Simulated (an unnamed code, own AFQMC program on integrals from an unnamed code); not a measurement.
**GeHO (quartet): quantum Monte Carlo beside coupled cluster at angle O2–Ge1–H3 = 155.8°, cc-pVDZ**

Aim: compute GeHO (quartet) with auxiliary-field quantum Monte Carlo on the same integrals as coupled cluster, and set the energies side by side.

Program: unnamed code, Gaussian basis, and an in-house AFQMC program on its integrals; all values are calculated. Level of theory: cc-pVDZ, frozen cores. These are calculated values, not measurements.

To be run: PBE (unrestricted); r2SCAN (unrestricted); PBE0 (unrestricted); B3LYP (unrestricted); wB97M-V (unrestricted); B2PLYP (unrestricted); CCSD(T) on UHF; CCSDT(Q) on UHF; Phaseless AFQMC, CISD trial on UHF; Phaseless AFQMC, single-determinant trial on UHF; Free-projection AFQMC, CISD trial on UHF.

## (1) The system

The geometry derives from a PBE0/def2-TZVP stationary point (not a proven minimum). One angle is set to the value named; bond lengths are kept. No spin-orbit coupling is included. The filled d shell of Ge may be among the frozen orbitals whatever the setting's name suggests; the logs give the count.

3 atoms, charge 0, spin multiplicity 4.

Atoms are counted from 1 here; the program's logs count them from 0.

Bond lengths: Ge1–O2 1.855 Å, Ge1–H3 1.563 Å. Angles: O2–Ge1–H3 155.8°.

## (2) PBE (unrestricted)

Contents of in.yaml:

```yaml
crystal:
  periodic: [false, false, false]
  atoms:
    - {symbol: Ge, position_ang: [0.000000, -0.162971, 0.198883]}
    - {symbol: O, position_ang: [0.000000, -0.699399, -1.576952]}
    - {symbol: H, position_ang: [0.000000, 0.862371, 1.378069]}
basis:
  gaussian: {orbitals: cc-pVDZ}
magnetization: {spin_polarized: true, initial_magnetization: 3}
hamiltonian: {xc: {name: PBE}}
output: {orbitals: {seedname: orbitals}}
```

Started as:

```sh
> dft run in.yaml --threads 1 --pin off --events-out ev --progress --plain --max-ram 1382MiB
```

The log of the run:

```text
Functional definition: PBE
  name "PBE"
  cite "Perdew, Burke & Ernzerhof, Phys. Rev. Lett. 77, 3865 (1996) doi:10.1103/PhysRevLett.77.3865"
  parent pbe
  parameter kappa = 0.804
  parameter beta = 0.06672455060314922
  exchange = pbe_x(kappa = kappa, mu = beta*pi^2/3)
  correlation = pbe_c(beta = beta)
568 factors; their error is unknown
mean field evaluation 1: about -58562.8598 eV, gradient 2.0e1 eV
mean field evaluation 2: about -58544.9878 eV, gradient 6.1e1 eV
mean field evaluation 4: about -58564.3569 eV, gradient 4.5e0 eV
mean field evaluation 8: about -58564.5140 eV, gradient 5.0e-2 eV
mean field evaluation 16: about -58564.4988 eV, gradient 3.3e-4 eV
mean field evaluation 32: about -58564.6945 eV, gradient 2.4e-5 eV
mean field evaluation 64: about -58563.5302 eV, gradient 2.7e-4 eV
mean field evaluation 96: about -58564.6839 eV, gradient 1.3e0 eV
mean field -58564.69449678 eV, -2152.2128261810 hartree, gradient 1.8e-6 eV, S^2 3.753455; 12 other end points of the search recorded, 0 dependent functions left out
reference -58564.69452540 eV, -2152.2128272328 hartree; 22, 19 occupied and 24, 27 virtual orbitals, 568 factors
Total energy: -58564.69452540 eV, -2152.2128272328 hartree
```

Wall time 6 s (1 thread of Arm Neoverse V2, shared host).

From the report: ⟨S²⟩ of the determinant 3.753 (pure quartet: 3.75).

## (3) r2SCAN (unrestricted)

Edit in.yaml of step 2 so:

```diff
@@ -9,3 +9,2 @@
 magnetization: {spin_polarized: true, initial_magnetization: 3}
-hamiltonian: {xc: {name: PBE}}
-output: {orbitals: {seedname: orbitals}}
+hamiltonian: {xc: {name: r2SCAN}}
```

The command is unchanged.

The log of the run, cut to the lines that bear on the results:

```text
Functional definition: r2SCAN
  name "r2SCAN"
  cite "Furness, Kaplan, Ning, Perdew & Sun, J. Phys. Chem. Lett. 11, 8208 (2020) doi:10.1021/acs.jpclett.0c02405"
  cite "Furness, Kaplan, Ning, Perdew & Sun, J. Phys. Chem. Lett. 11, 9248 (2020) doi:10.1021/acs.jpclett.0c03077"
  parent r2scan
[...]
568 factors; their error is unknown
[...]
mean field -58574.25526723 eV, -2152.5641780144 hartree, gradient 8.6e-6 eV, S^2 3.758311; 5 other end points of the search recorded, 0 dependent functions left out
reference -58574.25527636 eV, -2152.5641783499 hartree; 22, 19 occupied and 24, 27 virtual orbitals, 568 factors
Total energy: -58574.25527636 eV, -2152.5641783499 hartree
```

Wall time 11 s (1 thread of Arm Neoverse V2, shared host).

From the report: ⟨S²⟩ of the determinant 3.758 (pure quartet: 3.75).

## (4) PBE0 (unrestricted)

Edit in.yaml of step 3 so:

```diff
@@ -9,2 +9,3 @@
 magnetization: {spin_polarized: true, initial_magnetization: 3}
-hamiltonian: {xc: {name: r2SCAN}}
+hamiltonian: {xc: {name: PBE0}}
+output: {orbitals: {seedname: orbitals}}
```

The command is unchanged.

The log of the run, cut to the lines that bear on the results:

```text
Functional definition: PBE0
  name "PBE0"
  cite "Adamo & Barone, J. Chem. Phys. 110, 6158 (1999) doi:10.1063/1.478522"
  cite "Perdew, Burke & Ernzerhof, Phys. Rev. Lett. 77, 3865 (1996) doi:10.1103/PhysRevLett.77.3865"
  parent pbe
[...]
500 factors; integrals over basis functions are off by at most 1.2e-3 eV
[...]
mean field -58566.15491858 eV, -2152.2664956923 hartree, gradient 8.1e-6 eV, S^2 3.756523; 4 other end points of the search recorded, 0 dependent functions left out
reference -58566.15494011 eV, -2152.2664964833 hartree; 22, 19 occupied and 24, 27 virtual orbitals, 500 factors
Total energy: -58566.15494011 eV, -2152.2664964833 hartree
```

It took 4.8 s on 1 thread of Arm Neoverse V2, shared host.

From the report: ⟨S²⟩ of the determinant 3.757 (pure quartet: 3.75).

## (5) B3LYP (unrestricted)

Edit in.yaml of step 4 so:

```diff
@@ -9,3 +9,2 @@
 magnetization: {spin_polarized: true, initial_magnetization: 3}
-hamiltonian: {xc: {name: PBE0}}
-output: {orbitals: {seedname: orbitals}}
+hamiltonian: {xc: {name: B3LYP}}
```

Launched as before.

The log of the run, cut to the lines that bear on the results:

```text
Functional definition: B3LYP
  name "B3LYP"
  cite "Stephens, Devlin, Chabalowski & Frisch, J. Phys. Chem. 98, 11623 (1994) doi:10.1021/j100096a001"
  cite "Becke, Phys. Rev. A 38, 3098 (1988) doi:10.1103/PhysRevA.38.3098"
  cite "Lee, Yang & Parr, Phys. Rev. B 37, 785 (1988) doi:10.1103/PhysRevB.37.785"
  cite "Vosko, Wilk & Nusair, Can. J. Phys. 58, 1200 (1980) doi:10.1139/p80-159"
[...]
500 factors; integrals over basis functions are off by at most 1.2e-3 eV
[...]
mean field -58576.66474992 eV, -2152.6527248700 hartree, gradient 1.9e-6 eV, S^2 3.756371; 4 other end points of the search recorded, 0 dependent functions left out
reference -58576.66492841 eV, -2152.6527314295 hartree; 22, 19 occupied and 24, 27 virtual orbitals, 500 factors
Total energy: -58576.66492841 eV, -2152.6527314295 hartree
```

It took 4.9 s on 1 thread of Arm Neoverse V2, shared host.

From the report: ⟨S²⟩ of the determinant 3.756 (pure quartet: 3.75).

## (6) wB97M-V (unrestricted)

Edit in.yaml of step 5 so:

```diff
@@ -9,2 +9,3 @@
 magnetization: {spin_polarized: true, initial_magnetization: 3}
-hamiltonian: {xc: {name: B3LYP}}
+hamiltonian: {xc: {name: wB97M-V}}
+output: {orbitals: {seedname: orbitals}}
```

Launched as before.

The log of the run, cut to the lines that bear on the results:

```text
Functional definition: wB97M-V
  name "wB97M-V"
  cite "Mardirossian & Head-Gordon, J. Chem. Phys. 144, 214110 (2016) doi:10.1063/1.4952647"
  cite "Becke, J. Chem. Phys. 107, 8554 (1997) doi:10.1063/1.475007"
  cite "Vydrov & Van Voorhis, J. Chem. Phys. 133, 244103 (2010) doi:10.1063/1.3521275"
  # Of w^i u^j: cxij and so on, Table III.
[...]
  gx(w, u) = 1 - cx + cx01*u + cx10*w
  gss(w, u) = css00 + css04*u^4 + css10*w + css20*w^2 + css43*w^4*u^3
  gos(w, u) = cos00 + cos10*w + (cos20 + cos21*u)*w^2 + (cos60 + cos61*u)*w^6
[...]
      + integral(e_c_pw_mod_opposite_spin*gos(b97_w_opposite, b97_u_opposite)) + vv10(b, c)
500 factors; integrals over basis functions are off by at most 1.2e-3 eV
127 factors; integrals over basis functions are off by at most 4.5e-6 eV
[...]
mean field -58571.57427618 eV, -2152.4656534107 hartree, gradient 4.2e-6 eV, S^2 3.757423; 3 other end points of the search recorded, 0 dependent functions left out
reference -58571.57430393 eV, -2152.4656544304 hartree; 22, 19 occupied and 24, 27 virtual orbitals, 500 factors
Total energy: -58571.57430393 eV, -2152.4656544304 hartree
```

Wall time 18 s (1 thread of Arm Neoverse V2, shared host).

From the report: ⟨S²⟩ of the determinant 3.757 (pure quartet: 3.75).

## (7) B2PLYP (unrestricted)

Edit in.yaml of step 6 so:

```diff
@@ -9,3 +9,3 @@
 magnetization: {spin_polarized: true, initial_magnetization: 3}
-hamiltonian: {xc: {name: wB97M-V}}
-output: {orbitals: {seedname: orbitals}}
+hamiltonian: {xc: {name: B2PLYP}}
+correlation: {electrons: outside_noble_gas}
```

Launched as before.

The log of the run, cut to the lines that bear on the results:

```text
Functional definition: B2PLYP
  name "B2PLYP"
  cite "Grimme, J. Chem. Phys. 124, 034108 (2006) doi:10.1063/1.2148954"
  cite "Becke, Phys. Rev. A 38, 3098 (1988) doi:10.1103/PhysRevA.38.3098"
  cite "Lee, Yang & Parr, Phys. Rev. B 37, 785 (1988) doi:10.1103/PhysRevB.37.785"
[...]
500 factors; integrals over basis functions are off by at most 1.2e-3 eV
[...]
mean field -58560.45868997 eV, -2152.0571631520 hartree, gradient 1.9e-6 eV, S^2 3.762907; 6 other end points of the search recorded, 0 dependent functions left out
15 core orbitals not correlated: weight in the atoms' cores, before any rotation towards them, 0.993 or more for the frozen orbitals, at most 0.009 for the correlated occupied ones
reference -58560.45880301 eV, -2152.0571673062 hartree; 7, 4 occupied and 24, 27 virtual orbitals, 500 factors
second order -6.90860177 eV of doubles, -0.00000000 eV of singles
Total energy: -58562.32412549 eV, -2152.1257166428 hartree
```

Run time: 6 s. Hardware: 1 thread of Arm Neoverse V2, shared host.

From the report: ⟨S²⟩ of the determinant 3.763 (pure quartet: 3.75).

## (8) CCSD(T) on UHF

Edit in.yaml of step 7 so:

```diff
@@ -9,3 +9,2 @@
 magnetization: {spin_polarized: true, initial_magnetization: 3}
-hamiltonian: {xc: {name: B2PLYP}}
-correlation: {electrons: outside_noble_gas}
+correlation: {method: ccsd_t, electrons: outside_noble_gas, hamiltonian_folder: ham}
```

Same command.

The log of the run, cut to the lines that bear on the results:

```text
Functional definition: HF
  name "HF"
  cite "Fock, Z. Phys. 61, 126 (1930) doi:10.1007/BF01340294"
  parent pbe
[...]
500 factors; integrals over basis functions are off by at most 1.2e-3 eV
[...]
mean field -58522.05233273 eV, -2150.6457555562 hartree, gradient 1.6e-6 eV, S^2 3.773861; 20 other end points of the search recorded, 0 dependent functions left out
determinant -58522.05233273 eV, -2150.6457555562 hartree, with singles and doubles -58528.27190837 eV, -2150.8743207450 hartree
determinant -58521.89954385 eV, -2150.6401406682 hartree, with singles and doubles -58528.09667862 eV, -2150.8678811706 hartree
determinant -58521.00925147 eV, -2150.6074230267 hartree, with singles and doubles -58527.26848799 eV, -2150.8374457262 hartree
determinant -58520.73539970 eV, -2150.5973591598 hartree, with singles and doubles -58526.96975757 eV, -2150.8264675859 hartree
[...]
determinant -58519.15654061 eV, -2150.5393371585 hartree, with singles and doubles -58525.57120651 eV, -2150.7750717823 hartree
determinant -58518.72478803 eV, -2150.5234705438 hartree, with singles and doubles -58525.18190781 eV, -2150.7607653191 hartree
determinant -58522.05233273 eV, -2150.6457555562 hartree, with singles and doubles -58528.27593099 eV, -2150.8744685734 hartree
determinant -58521.89954385 eV, -2150.6401406682 hartree, with singles and doubles -58528.09845676 eV, -2150.8679465161 hartree
15 core orbitals not correlated: weight in the atoms' cores, before any rotation towards them, 0.994 or more for the frozen orbitals, at most 0.007 for the correlated occupied ones
reference -58522.05233273 eV, -2150.6457555562 hartree; 7, 4 occupied and 24, 27 virtual orbitals, 500 factors
second order -5.47699384 eV of doubles, -0.00000000 eV of singles
cycle   1  -6.22359828 eV  change   -2.7e-8 eV  update   5.0e-6
perturbative correction -0.15756143 eV, -0.0057902757 hartree
Total energy: -58528.43349244 eV, -2150.8802588501 hartree
```

Run time: 10 s. Hardware: 1 thread of Arm Neoverse V2, shared host.

From the report: ⟨S²⟩ of the determinant 3.774 (pure quartet: 3.75); correlation -6.3812 eV; T1 0.024; largest double amplitude 0.04.

This run also writes the integrals to the folder ham.

(Continued in part 2 of 2.)
